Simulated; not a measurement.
# TiCo3: symmetry broken, then relaxed and further scans, part 2 of 4

Aim: for TiCo3, relax the cell and disturb the structure and relax it again.

DFT PBEsol, scalar-relativistic, plane waves, PAW. Earlier steps stand in the parts before.

### 3 Full relaxation

The input, input.yaml:

```yaml
crystal:
  lattice:
    - [5.0389678942, 0.0, 0.0]
    - [-2.5194839471, 4.3638742052, 0.0]
    - [0.0, 0.0, 4.23854778]
  atoms:
    - { symbol: Ti, position: [0.33333333, 0.66666667, 0.25], spin: -0.34 }
    - { symbol: Ti, position: [0.66666667, 0.33333333, 0.75], spin: -0.34 }
    - { symbol: Co, position: [0.83837288, 0.16162711, 0.25], spin: 1.23 }
    - { symbol: Co, position: [0.83837288, 0.67674577, 0.25], spin: 1.23 }
    - { symbol: Co, position: [0.32325423, 0.16162711, 0.25], spin: 1.23 }
    - { symbol: Co, position: [0.16162711, 0.83837288, 0.75], spin: 1.23 }
    - { symbol: Co, position: [0.16162711, 0.32325423, 0.75], spin: 1.23 }
    - { symbol: Co, position: [0.67674577, 0.83837288, 0.75], spin: 1.23 }
basis:
  ecutwfc: 420
kpoints:
  mp_grid: { grid: [12, 12, 8] }
hamiltonian:
  xc: pbesol
scf:
  occupations: { method: gaussian, width: 0.1 }
output:
  forces: true
  stress: true
  eigenvalues: true
  populations: true
  write_density: true
  write_potential: true
  elf: true
  volumetric_format: npy
magnetization:
  spin_polarized: true
relax:
  adjacent_minimum: "off"
  f_tol: 0.005
  max_steps: 80
  cell: { stress_tol: 0.05 }
```

Started as:

```sh
dft run input.yaml --threads 2 --pin off --max-ram 5120MiB --backend cpu --events-out ev --progress --plain --runs-dir out
```

The log of the run:

```text
Warning: RAYON_NUM_THREADS=2 ignored (pool sized by the plan → 2); use --threads N
Engine: dft, x86_64-unknown-linux-gnu
Pseudopotentials: kind: paw
Pseudopotential: Ti, paw, valence charge 12, recommended cutoff 420 eV (normal), Ti.paw
Pseudopotential: Co, paw, valence charge 17, recommended cutoff 420 eV (normal), Co.paw
Functional definition: PBEsol
  exchange = pbesol_x
  correlation = pbesol_c
Crystal: 8 atoms, lattice volume = 93.203 Å³
Basis set: ecut = 420 eV, 1821 PW (Γ), exchange–correlation on 72×72×60 points (8 copies of the dense FFT grid, shifted against one another)
Bands: 81, of which v1, the nominal top of the filled ones, is band 63 counted from 1 (62 counted from 0)
Symmetry: 24 space group operations
Space group: P63/mmc (ITA 194), of the structure as read, at distance tolerance 4.5e-5 Å
Magnetic group: BNS 194.263 (UNI 1493), of the structure as read, at distance tolerance 4.5e-5 Å
k-points: 95 of 1152
Non-local potential: Ti, projectors of the file, l = 0: 3, l = 1: 2, l = 2: 3, l = 3: 1
Non-local potential: Co, projectors of the file, l = 0: 3, l = 1: 2, l = 2: 3, l = 3: 1
PAW form: soft (Blöchl's): semilocal exchange-correlation on the pseudo side does not see the compensation charge
PAW frozen core: Ti, regenerated for the run's functional, and the local potential with it (the file was generated under x = pbe(κ = 0.804, μ = 0.2195149727645171), c = pbe(β = 0.06672455060314922))
PAW frozen core: Co, regenerated for the run's functional, and the local potential with it (the file was generated under x = pbe(κ = 0.804, μ = 0.2195149727645171), c = pbe(β = 0.06672455060314922))
PAW one-centre angular grid: Ti, 590 points (default); XC on 64 Gauss nodes
PAW one-centre angular grid: Co, 590 points (default); XC on 64 Gauss nodes
Initial density: superposition of atomic densities (chi_scale 0.1, normalization cell)
Starting moments: Σ|m| = 8.06 μB on 8 of 8 sites
Initial wavefunctions: pseudopotential atomic-orbital guess
Functional: x = pbesol(κ = 0.804, μ = 0.12345679012345678), c = pbesol(β = 0.046)
SCF iter   1: F=—  HF=-35507.233595 eV  |F-HF|=—  |Δ(HF+E_count)|=         —  Δρ=7.58e-2 (↑6.07e-2 ↓7.58e-2)  dr2=1.02e1  dr2_m=9.69e-2  M=5.919 μB ∫|m|=7.606 μB  β_m=0.30  ethr=3.10e-3  ⟨swp⟩=3.9  Hψ=43854  notcnv=0  defer=66
Mixer restart at iter 1: flushing history
preconditioner: auto → Kerker (q_TF=auto, 2.869 Å⁻¹)  [metal: Δε(μ)=0.002 eV  Ē_g=10.380 eV  σ=0.100 eV  W_gap=0.01  n_scr=26 (ndim 8)  ℏωp=33.1 eV  f_vac=0.000  D(μ)=9.96/eV (n_scr^D=136)]
spin=Collinear: Kerker preconditioning applied to the charge; magnetization (m = ρ↑ − ρ↓) channel mixes plain (no charge-response kernel on spin).
SCF iter   2: F=—  HF=-35503.146947 eV  |F-HF|=—  |Δ(HF+E_count)|=    4.09e0  Δρ=2.80e-2 (↑1.81e-2 ↓2.80e-2)  dr2=1.66e0  dr2_m=1.12e-1  M=6.012 μB ∫|m|=7.776 μB  β_m=0.34  ethr=3.10e-3  ⟨swp⟩=2.0  Hψ=24623  notcnv=0  defer=1751
SCF iter   3: F=—  HF=-35504.771047 eV  |F-HF|=—  |Δ(HF+E_count)|=    1.62e0  Δρ=1.65e-2 (↑1.65e-2 ↓1.45e-2)  dr2=8.73e-1  dr2_m=4.80e-2  M=5.920 μB ∫|m|=7.802 μB  β_m=0.63  ethr=1.32e-3  ⟨swp⟩=2.0  Hψ=17579  notcnv=0  defer=1753
SCF iter   4: F=—  HF=-35507.023235 eV  |F-HF|=—  |Δ(HF+E_count)|=    2.25e0  Δρ=1.79e-2 (↑1.79e-2 ↓1.49e-2)  dr2=8.44e-1  dr2_m=6.53e-3  M=5.771 μB ∫|m|=7.743 μB  β_m=0.78  ethr=6.93e-4  ⟨swp⟩=2.1  Hψ=22303  notcnv=0  defer=1750
SCF iter   5: F=—  HF=-35507.618513 eV  |F-HF|=—  |Δ(HF+E_count)|=   5.95e-1  Δρ=2.75e-3 (↑1.91e-3 ↓2.75e-3)  dr2=8.11e-3  dr2_m=3.91e-4  M=5.664 μB ∫|m|=7.644 μB  β_m=0.79  ethr=6.70e-4  ⟨swp⟩=2.3  Hψ=23388  notcnv=0  defer=1745
SCF iter   6: F=—  HF=-35507.637682 eV  |F-HF|=—  |Δ(HF+E_count)|=         —  Δρ=1.57e-3 (↑9.33e-4 ↓1.57e-3)  dr2=2.43e-3  dr2_m=1.59e-4  M=5.656 μB ∫|m|=7.672 μB  β_m=0.79  ethr=6.44e-6  ⟨swp⟩=2.2  Hψ=26360  notcnv=0  defer=1736
Mixer restart at iter 6: flushing history
SCF iter   7: F=—  HF=-35507.640571 eV  |F-HF|=—  |Δ(HF+E_count)|=   2.89e-3  Δρ=7.17e-4 (↑7.17e-4 ↓5.30e-4)  dr2=9.85e-4  dr2_m=3.83e-5  M=5.650 μB ∫|m|=7.680 μB  β_m=0.79  ethr=1.93e-6  ⟨swp⟩=2.0  Hψ=22208  notcnv=0  defer=1738
SCF iter   8: F=—  HF=-35507.640862 eV  |F-HF|=—  |Δ(HF+E_count)|=   2.91e-4  Δρ=7.37e-4 (↑5.60e-4 ↓7.37e-4)  dr2=9.45e-4  dr2_m=9.32e-6  M=5.650 μB ∫|m|=7.685 μB  β_m=0.70  ethr=7.81e-7  ⟨swp⟩=2.0  Hψ=26210  notcnv=0  defer=1738
SCF iter   9: F=—  HF=-35507.640655 eV  |F-HF|=—  |Δ(HF+E_count)|=   2.08e-4  Δρ=1.05e-4 (↑1.05e-4 ↓1.03e-4)  dr2=2.38e-5  dr2_m=3.88e-7  M=5.648 μB ∫|m|=7.685 μB  β_m=0.85  ethr=7.50e-7  ⟨swp⟩=2.0  Hψ=20510  notcnv=0  defer=1738
SCF iter  10: F=—  HF=-35507.640685 eV  |F-HF|=—  |Δ(HF+E_count)|=   3.08e-5  Δρ=7.30e-5 (↑6.27e-5 ↓7.30e-5)  dr2=1.35e-5  dr2_m=8.20e-8  M=5.648 μB ∫|m|=7.684 μB  β_m=0.92  ethr=1.89e-8  ⟨swp⟩=2.0  Hψ=22601  notcnv=0  defer=1738
SCF iter  11: F=—  HF=-35507.640686 eV  |F-HF|=—  |Δ(HF+E_count)|=   3.90e-7  Δρ=2.60e-5 (↑1.65e-5 ↓2.60e-5)  dr2=1.97e-6  dr2_m=2.48e-8  M=5.648 μB ∫|m|=7.684 μB  β_m=0.91  ethr=1.07e-8  ⟨swp⟩=2.0  Hψ=19136  notcnv=0  defer=1738
SCF iter  12: F=—  HF=-35507.640686 eV  |F-HF|=—  |Δ(HF+E_count)|=   2.31e-7  Δρ=1.81e-5 (↑1.08e-5 ↓1.81e-5)  dr2=5.78e-7  dr2_m=1.33e-8  M=5.648 μB ∫|m|=7.684 μB  β_m=0.91  ethr=1.56e-9  ⟨swp⟩=2.0  Hψ=21222  notcnv=0  defer=1738
SCF iter  13: F=—  HF=-35507.640686 eV  |F-HF|=—  |Δ(HF+E_count)|=   8.98e-8  Δρ=1.15e-5 (↑7.47e-6 ↓1.15e-5)  dr2=2.18e-7  dr2_m=4.07e-9  M=5.648 μB ∫|m|=7.684 μB  β_m=0.95  ethr=4.59e-10  ⟨swp⟩=1.1  Hψ=15484  notcnv=0  defer=1738
SCF iter  14: F=—  HF=-35507.640686 eV  |F-HF|=—  |Δ(HF+E_count)|=   1.51e-8  Δρ=8.51e-7 (↑2.61e-7 ↓8.51e-7)  dr2=8.88e-10  dr2_m=1.43e-10  M=5.648 μB ∫|m|=7.684 μB  β_m=0.98  ethr=1.73e-10  ⟨swp⟩=2.0  Hψ=20227  notcnv=0  defer=1738
SCF iter  15: F=-35507.640686 eV  HF=-35507.640686 eV  |F-HF|=1.22e-8  |Δ(HF+E_count)|=   1.16e-9  Δρ=2.42e-6 (↑1.29e-6 ↓2.42e-6)  dr2=1.36e-8  dr2_m=2.82e-10  M=5.648 μB ∫|m|=7.684 μB  ethr=1.00e-12  ⟨swp⟩=10.2  Hψ=83959  notcnv=0
SCF 1 converged in 15 iterations: F = -35507.640686 eV  dr2 = 1.36e-8
relax step   1: F+E_penalty+E_count = -35507.64068563 eV  Δ(F+E_penalty+E_count) = +0.000e0 eV  max|allowed force component| = 3.034e-2 eV/Å  Δτ_max = 0.0000 Å  P = -6.982 GPa  Ω = 93.203 Å³  (15 SCF iters, dr2 threshold 1.00e-7 eV, accepted)
[... from here on, the SCF cycles and remarks between the steps are left out ...]
relax step   2: F+E_penalty+E_count = -35507.74321966 eV  Δ(F+E_penalty+E_count) = -1.025e-1 eV  max|allowed force component| = 1.729e-2 eV/Å  Δτ_max = 0.0027 Å  P = -2.109 GPa  Ω = 90.877 Å³  energy of the carried Pulay correction = +2.107e-3 eV  (9 SCF iters, dr2 threshold 8.00e-7 eV, accepted)
relax step   3: F+E_penalty+E_count = -35507.77048929 eV  Δ(F+E_penalty+E_count) = -2.727e-2 eV  max|allowed force component| = 6.821e-3 eV/Å  Δτ_max = 0.0010 Å  P = +0.698 GPa  Ω = 89.629 Å³  energy of the carried Pulay correction = +3.260e-3 eV  (11 SCF iters, dr2 threshold 8.00e-7 eV, accepted)
relax step   4: F+E_penalty+E_count = -35507.77116150 eV  Δ(F+E_penalty+E_count) = -6.722e-4 eV  max|allowed force component| = 2.050e-3 eV/Å  Δτ_max = 0.0001 Å  P = +0.096 GPa  Ω = 89.870 Å³  energy of the carried Pulay correction = +3.037e-3 eV  (10 SCF iters, dr2 threshold 8.00e-7 eV, accepted)
relax step   5: F+E_penalty+E_count = -35507.77113785 eV  Δ(F+E_penalty+E_count) = +2.365e-5 eV  max|allowed force component| = 7.418e-3 eV/Å  Δτ_max = 0.0006 Å  P = -0.009 GPa  Ω = 89.907 Å³  energy of the carried Pulay correction = +3.002e-3 eV  (7 SCF iters, dr2 threshold 4.31e-8 eV, accepted)
relax step   6: F+E_penalty+E_count = -35507.77115044 eV  Δ(F+E_penalty+E_count) = -1.259e-5 eV  max|allowed force component| = 2.594e-4 eV/Å  Δτ_max = 0.0005 Å  P = +0.003 GPa  Ω = 89.905 Å³  energy of the carried Pulay correction = +3.004e-3 eV  (9 SCF iters, dr2 threshold 3.44e-9 eV, accepted)
relax step   7: F+E_penalty+E_count = -35507.76906103 eV  Δ(F+E_penalty+E_count) = +2.089e-3 eV  max|allowed force component| = 3.002e-4 eV/Å  Δτ_max = 0.0000 Å  P = -0.032 GPa  Ω = 89.905 Å³  stress off target by 6.16e-2 GPa  SCF on the basis re-selected at this cell (its energy is not comparable with the rows above)  (12 SCF iters)
relax step   8: F+E_penalty+E_count = -35507.76907685 eV  Δ(F+E_penalty+E_count) = -1.583e-5 eV  max|allowed force component| = 7.693e-6 eV/Å  Δτ_max = 0.0000 Å  P = +0.000 GPa  Ω = 89.891 Å³  energy of the carried Pulay correction = +1.257e-5 eV  (8 SCF iters, dr2 threshold 9.50e-9 eV, accepted)
relax step   9: F+E_penalty+E_count = -35507.76906112 eV  Δ(F+E_penalty+E_count) = +1.574e-5 eV  max|allowed force component| = 1.526e-5 eV/Å  Δτ_max = 0.0000 Å  P = +0.000 GPa  Ω = 89.891 Å³  stress off target by 3.74e-4 GPa  SCF on the basis re-selected at this cell (its energy is not comparable with the rows above)  (7 SCF iters)
basis re-selected at this cell: Δ(F+E_penalty+E_count) = +1.574e-5 eV, ΔP = -0.000 GPa vs the last step (what re-selecting the basis moved, of the pressure what is left beyond the Pulay correction that the steps carried, after the strain that the cell walked since its last selection, with what the two solves' SCF thresholds leave and, on support functions, any second-order correction that the steps lacked; it is no measure of the basis error at this ecutwfc). This SCF's stress stands 3.74e-4 GPa from its target on what of the cell is left free (relax.cell.stress_tol is 5.00e-2 GPa) and its largest allowed force component is 1.53e-5 eV/Å (relax.f_tol is 5.00e-3 eV/Å): within both
SCF converged after 7 iterations
Magnetization: 5.4785 μB (65.7392 up, 60.2608 down)
Absolute magnetization: 7.0735 μB (∫|ρ↑−ρ↓|, with the PAW one-centre terms)
Spin contamination: 0.2245 ħ² per cell (⟨S²⟩ above its minimum at these occupations)
Per-site moments (μB) at R_I (Å): [(-0.24332308765988656, 1.0403594978181858), (-0.2433230876598864, 1.040359497818186), (1.0413352198274273, 1.0114554054156897), (1.0413352198274282, 1.01145540541569), (1.0413352198274286, 1.0114554054156897), (1.0413352198274277, 1.0114554054156895), (1.0413352198274284, 1.0114554054156897), (1.0413352198274286, 1.0114554054156895)]
Free energy (F): -35507.769061 eV
Harris-Foulkes:  -35507.769061 eV  (|F-HF|=8.00e-11)
Internal energy: -35507.716559 eV  (E = F + TS)
E sigma→0 (E₀):  -35507.742810 eV
Entropy (-TS):   -0.052502 eV (-6.563 meV/atom)
Fermi energy:    18.551993 eV
--- Per-component energies (eV) ---
  E_band       = -1633.153558
  E_kinetic    = 3293.614009
  E_local      = -18911.962782  (includes V_loc(G=0)·N_el)
  E_nonlocal   = 2747.158721
  E_hartree    = 7994.913188
  E_xc         = -1148.193390
  E_vxc        = -1481.158093  (∫ρ·V_xc dr)
  E_paw        = -10942.897109  (= ΣΔE_a)
  E_vpaw       = -3270.631322  (= ΣTr[D̂ρ^β])
  E_aug_tail   = 0.000637  (compensation charges beyond the density's cutoff)
  E_ewald      = -18541.759117
  E_core_change = 1.409284  (= ΣΔE_core)
  E_smearing   = -0.052502  (= −TS)
  E_closure    = -0.000000  (closes the sum)
  Σ components = -35507.769061   (vs F -35507.769061, Δ=0.00e0)
--- Forces (eV/Å), atoms counted from 1 ---
  atom   1  Ti     0.00000000     0.00000000     0.00000000
  atom   2  Ti    -0.00000000    -0.00000000    -0.00000000
  atom   3  Co     0.00001321    -0.00000763    -0.00000000
  atom   4  Co     0.00000000     0.00001526     0.00000000
  atom   5  Co    -0.00001321    -0.00000763    -0.00000000
  atom   6  Co    -0.00001321     0.00000763     0.00000000
  atom   7  Co    -0.00000000    -0.00001526    -0.00000000
  atom   8  Co     0.00001321     0.00000763     0.00000000
  max |Σ_I F_I| component: 9.25e-18 eV/Å
--- Stress (GPa, compression-positive) ---
        0.000374      -0.000000       0.000000
        0.000000       0.000374       0.000000
        0.000000       0.000000      -0.000288
  P = ⅓ Tr σ = 0.0002 GPa (0.002 kbar)
--- Band table (eV; the first three rows and the last of 190) ---
  k-point 0 ↑: bands = ["-76.5479", "-76.5132", "-76.5132", "-76.5095", "-76.4945", "-76.4945", "-40.0926", "-40.0675", "-40.0168", "-40.0104", "-40.0104", "-39.9618", "-39.9618", "-39.9528", "-39.9528", "-39.8990", "-39.8990", "-39.8851", "-39.8637", "-39.8312", "-39.8312", "-39.8210", "-39.8210", "-39.8091", "-37.4570", "-37.4466", "-13.9000", "-13.9000", "-13.8722", "-13.8556", "-13.8556", "-13.8284", "10.2212", "13.8919", "14.2361", "14.2361", "14.3400", "14.3400", "14.4451", "14.5938", "14.6678", "14.6678", "14.8616", "16.1830", "16.3498", "16.3757", "16.3757", "16.6490", "16.6490", "16.7253", "16.7253", "16.7944", "17.1582", "17.1582", "17.1822", "17.1822", "17.2134", "17.2134", "17.4841", "17.4841", "17.5867", "18.2891", "18.3619", "18.4351", "18.5114", "19.0308", "19.8816", "19.8816", "20.2454", "20.2454", "20.7109", "20.7109", "21.0748", "21.0748", "22.3876", "22.3876", "22.9485", "23.8386", "23.8386", "24.3406", "26.9727"]
[... 3 lines left out ...]
--- Relaxed structure (7 steps of the walk, 7 accepted, 2 SCFs on fresh bases) ---
  F+E_penalty+E_count = -35507.76906112 eV   max|allowed force component| = 1.526e-5 eV/Å   (the final SCF, on the basis selected at the relaxed cell)
  cell:  # Å, volume = 89.8914 Å³
    - [5.043524244135122, -5.574088846243856e-37, 0.0]
    - [-2.521762122067561, 4.367820120023725, 0.0]
    - [0.0, 0.0, 4.080557202853645]
  atoms:
    - { symbol: Ti, position: [0.3333333333333332, 0.6666666666666664, 0.25] }
    - { symbol: Ti, position: [0.6666666666666666, 0.3333333333333332, 0.7499999999999999] }
    - { symbol: Co, position: [0.8379431401967669, 0.16205685980323287, 0.25] }
    - { symbol: Co, position: [0.837943140196767, 0.675886280393534, 0.25] }
    - { symbol: Co, position: [0.32411371960646573, 0.16205685980323287, 0.25] }
    - { symbol: Co, position: [0.1620568598032328, 0.8379431401967669, 0.7499999999999999] }
    - { symbol: Co, position: [0.16205685980323287, 0.3241137196064658, 0.7499999999999999] }
    - { symbol: Co, position: [0.6758862803935342, 0.8379431401967669, 0.7499999999999999] }
--- Löwdin populations: 8 sites ---
  site symbol       q [e]    m [muB]
     0     Ti     11.8908    -0.3360
     1     Ti     11.8908    -0.3360
     2     Co     16.8017     1.0486
     3     Co     16.8017     1.0486
     4     Co     16.8017     1.0486
     5     Co     16.8017     1.0486
     6     Co     16.8017     1.0486
     7     Co     16.8017     1.0486
  spilling = 0.011175 (of n_electrons = 126.000000)
```

Hardware: 2 threads of Intel Xeon 6975P-C (Granite Rapids), shared host; peak memory 1.3 GiB.

Relaxation path:

| step | energy from step 1 (eV/cell) | largest force component (eV/Å) | pressure (GPa) | volume (Å³) |
| --- | --- | --- | --- | --- |
| 1 | 0.0000 | 0.0303 | -6.98 | 93.20 |
| 2 | -0.1025 | 0.0173 | -2.11 | 90.88 |
| 3 | -0.1298 | 0.0068 | 0.70 | 89.63 |
| 4 | -0.1305 | 0.0021 | 0.10 | 89.87 |
| 5 | -0.1305 | 0.0074 | -0.01 | 89.91 |
| 6 | -0.1305 | 0.0003 | 0.00 | 89.91 |
| 7 | -0.1284 | 0.0003 | -0.03 | 89.91 |
| 8 | -0.1284 | 0.0000 | 0.00 | 89.89 |
| 9 | -0.1284 | 0.0000 | 0.00 | 89.89 |

Step 1 is the start. Steps 7, 9 each repeat the geometry before them on a plane-wave basis chosen anew, so the energy can jump there without any move.

|  | before | after | change |
| --- | --- | --- | --- |
| a (Å) | 5.039 | 5.044 | +0.1 % |
| b (Å) | 5.039 | 5.044 | +0.1 % |
| c (Å) | 4.239 | 4.081 | -3.7 % |
| volume (Å³/atom) | 11.65 | 11.24 | -3.6 % |
| shortest distance (Å) | 2.443 | 2.452 | +0.4 % |
| space group (0.01 Å) | P6_3/mmc | P6_3/mmc | same |

The run keeps the 24 symmetry operations of the start, so it could not have lowered the symmetry.

By site:

| atom | moment in the atom's sphere (μB) | Löwdin electrons |
| --- | --- | --- |
| Ti1 | -0.24 | 11.89 |
| Ti2 | -0.24 | 11.89 |
| Co3 | 1.04 | 16.80 |
| Co4 | 1.04 | 16.80 |
| Co5 | 1.04 | 16.80 |
| Co6 | 1.04 | 16.80 |
| Co7 | 1.04 | 16.80 |
| Co8 | 1.04 | 16.80 |

The Löwdin counts miss 1.41 of the 126 electrons, which the atomic orbitals do not span, so they are no charges.

Density in a lattice plane of the grid's cell (edges 5.04 and 5.04 Å, at 0.250 of the third edge), which holds Ti and Co.

Values in e/Å³, 12 rows by 12 columns:
```
 0.39  0.37  0.40  0.39  0.33  0.31  0.30  0.31  0.39  0.40  0.38  0.40
 1.01  0.40  0.31  0.36  1.01  1.77  0.83  0.33  0.31  0.43  1.23  2.23
 1.74  0.39  0.36  1.97  6.48  6.46  1.58  0.33  0.42  2.36 15.71 13.42
 0.92  0.33  1.01  6.48  9.92  6.49  0.84  0.33  1.07 12.74 44.73 12.18
 0.35  0.31  1.77  6.46  6.49  1.82  0.30  0.35  1.53  8.85  9.70  1.67
 0.26  0.30  0.83  1.58  0.84  0.30  0.26  0.34  0.70  1.18  0.73  0.34
 0.35  0.31  0.33  0.33  0.33  0.35  0.34  0.32  0.33  0.33  0.34  0.34
 0.92  0.39  0.31  0.42  1.07  1.53  0.70  0.33  0.28  0.35  0.84  1.57
 1.74  0.40  0.43  2.36 12.74  8.85  1.18  0.33  0.35  1.60 10.63 11.17
 1.02  0.38  1.23 15.71 44.73  9.70  0.73  0.34  0.84 10.63 45.25 14.36
 0.39  0.40  2.23 13.42 12.18  1.67  0.34  0.34  1.57 11.17 14.36  2.42
 0.29  0.39  1.01  1.74  0.92  0.35  0.26  0.35  0.92  1.74  1.02  0.39
```
Columns run along the first of these edges and rows up along the second, over one cell in 12 and 12 even steps from the bottom left corner. Atoms in the plane (fractional): Ti at (0.33, 0.67), Co at (0.84, 0.16), Co at (0.84, 0.68), Co at (0.32, 0.16).

ELF in the same plane.

Values, 12 rows by 12 columns:
```
0.21 0.28 0.24 0.24 0.22 0.15 0.14 0.22 0.25 0.24 0.27 0.22
0.19 0.24 0.33 0.18 0.31 0.48 0.29 0.15 0.34 0.25 0.21 0.29
0.26 0.24 0.18 0.45 0.50 0.55 0.47 0.15 0.25 0.30 0.76 0.78
0.23 0.22 0.31 0.50 0.05 0.54 0.30 0.21 0.24 0.71 0.97 0.71
0.25 0.15 0.48 0.55 0.54 0.47 0.14 0.24 0.24 0.65 0.65 0.25
0.34 0.14 0.29 0.47 0.30 0.14 0.34 0.26 0.16 0.20 0.17 0.26
0.25 0.22 0.15 0.15 0.21 0.24 0.26 0.33 0.25 0.25 0.32 0.26
0.23 0.25 0.34 0.25 0.24 0.24 0.16 0.25 0.38 0.26 0.18 0.24
0.26 0.24 0.25 0.30 0.71 0.65 0.20 0.25 0.26 0.24 0.65 0.72
0.19 0.27 0.21 0.76 0.97 0.65 0.17 0.32 0.18 0.65 0.97 0.77
0.21 0.22 0.29 0.78 0.71 0.25 0.26 0.26 0.24 0.72 0.77 0.30
0.34 0.21 0.19 0.26 0.23 0.25 0.34 0.25 0.23 0.26 0.19 0.21
```
Columns run along the first of these edges and rows up along the second, over one cell in 12 and 12 even steps from the bottom left corner. Atoms in the plane (fractional): Ti at (0.33, 0.67), Co at (0.84, 0.16), Co at (0.84, 0.68), Co at (0.32, 0.16).

Both are smooth fields of the valence electrons: close to the nuclei they are not physical.

Spin density (up less down) in a lattice plane of the grid's cell (edges 5.04 and 5.04 Å, at 0.250 of the third edge), which holds Ti and Co.

Ten even steps from '0' (-0.20 e/Å³) to '9' (3.68 e/Å³):
```
000000000000000000000000
000000000000000000000000
000000000000000000000000
000000000000000000001111
000000000000000000013421
000000000000000000148731
000000000000000001278510
000000000000000001233100
000000000000000001111000
000000000000000000000000
000000000000000000000000
000000000000000000000000
000000000000000000000000
000000000110000000000110
000000012221000000012221
000000147621000000137731
000001489510000001279621
000001353100000001244210
000001111000000000111000
000000000000000000000000
```
Columns run along the first of these edges and rows up along the second, over one cell in 24 and 20 even steps from the bottom left corner. Atoms in the plane (fractional): Ti at (0.33, 0.67), Co at (0.84, 0.16), Co at (0.84, 0.68), Co at (0.32, 0.16).

(Continued in part 3 of 4.)
